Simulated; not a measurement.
# Na2S, space group Fm-3m: a convergence test of the plane-wave cutoff

Program: the program's Python interface.

Input file `na2s.vasp`:
```text
Na2S
1.0
   0.00000000    3.27350000    3.27350000
   3.27350000    0.00000000    3.27350000
   3.27350000    3.27350000    0.00000000
Na S
2 1
Direct
   0.25000000    0.25000000    0.25000000
   0.75000000    0.75000000    0.75000000
   0.00000000    0.00000000    0.00000000
```

Notebook, run cell by cell (the value of a cell's last expression is shown):

In [1]:
```python
import dft as az
from ase.io import read
from tabulate import tabulate

atoms = read("na2s.vasp", format="vasp")
xtal = az.Crystal.from_ase(atoms)
```

In [2]:
```python
xtal.resolved().sites[-1]
```
Out [2]:
```text
Site(symbol='S', position=(0.0, 0.0, 0.0), moment=None, axis=None, held=None, saved=None)
```

In [3]:
```python
model = (
    xtal.calculation()
    .kpoints(6)
    .occupations(az.OccupationsMethod.FIXED)
    .forces()
    .stress()
)
```

In [4]:
```python
rows = []
for value in [250, 325, 400, 475, 550, 625]:
    report = model.basis(value).run(threads=1).report
    rows.append((value, report["free_energy_ev"] / len(report["lattice"]["sites"]), report["n_iterations"], sum(report["stress_gpa"][i][i] for i in range(3)) / 3, max(abs(f) for row in report["forces_ev_ang"] for f in row), report["n_pw"]))
```
```text
DeckWarning: basis.ecutwfc = 250 eV is below the records' recommended 420 eV, and the density's cutoff is lower with it unless basis.ecutrho_ratio is high enough to keep the records' density cutoff: compare with a run at a higher cutoff
DeckWarning: basis.ecutwfc = 325 eV is below the records' recommended 420 eV, and the density's cutoff is lower with it unless basis.ecutrho_ratio is high enough to keep the records' density cutoff: compare with a run at a higher cutoff
DeckWarning: basis.ecutwfc = 400 eV is below the records' recommended 420 eV, and the density's cutoff is lower with it unless basis.ecutrho_ratio is high enough to keep the records' density cutoff: compare with a run at a higher cutoff
```

In [5]:
```python
print(tabulate(rows, headers=["cutoff (eV)", "F/atom (eV)", "iterations", "P (GPa)", "max component (eV/A)", "plane waves"], floatfmt=".4f", tablefmt="plain"))
```
```text
  cutoff (eV)    F/atom (eV)    iterations    P (GPa)    max component (eV/A)    plane waves
          250     -1292.4146             6     0.0701                  0.0000            609
          325     -1292.7049             6     0.2703                  0.0000            941
          400     -1292.7141             8     0.2774                  0.0000           1243
          475     -1292.7143             7     0.2775                  0.0000           1639
          550     -1292.7146             8     0.2789                  0.0000           2085
          625     -1292.7146             8     0.2791                  0.0000           2445
```

In [6]:
```python
# differences from the last row
for row in rows[:-1]:
    shift = 1000 * (row[1] - rows[-1][1])
    print(f"{row[0]}: {shift:+.2f} meV/atom" + ("  (within 1 meV)" if abs(shift) < 1 else ""))
```
```text
250: +300.01 meV/atom
325: +9.68 meV/atom
400: +0.52 meV/atom  (within 1 meV)
475: +0.26 meV/atom  (within 1 meV)
550: +0.03 meV/atom  (within 1 meV)
```

From 400 eV on it stays within 1 meV an atom of the value at 625 eV; the first row (250 eV) is off by 300.0 meV and the last but one by 0.03 meV. The energy falls steadily, as expected when plane waves are added. The pressure moves from 0.07 to 0.28 GPa (the program's stress holds a Pulay correction, so it settles early).

Caveats:
- Forces vanish by symmetry here and test nothing.
- Pressure is positive in compression.
- No functional is typed, so the default, PBE, holds.
- The structure is a deposited one; some such entries were measured under pressure or heat, so a shift against it needn't be the functional's error alone.
- Warnings are shown shortened and without file and line.
- Shifts are counted from the last row, which is itself no proven limit.

Cost: 7 timed runs behind this (inputs of 3 atoms) took 0.29 to 4.2 s of wall time each (median 0.64 s), on one thread of Intel Xeon 6975P-C (Granite Rapids). The hosts were shared, and the program was a development build.
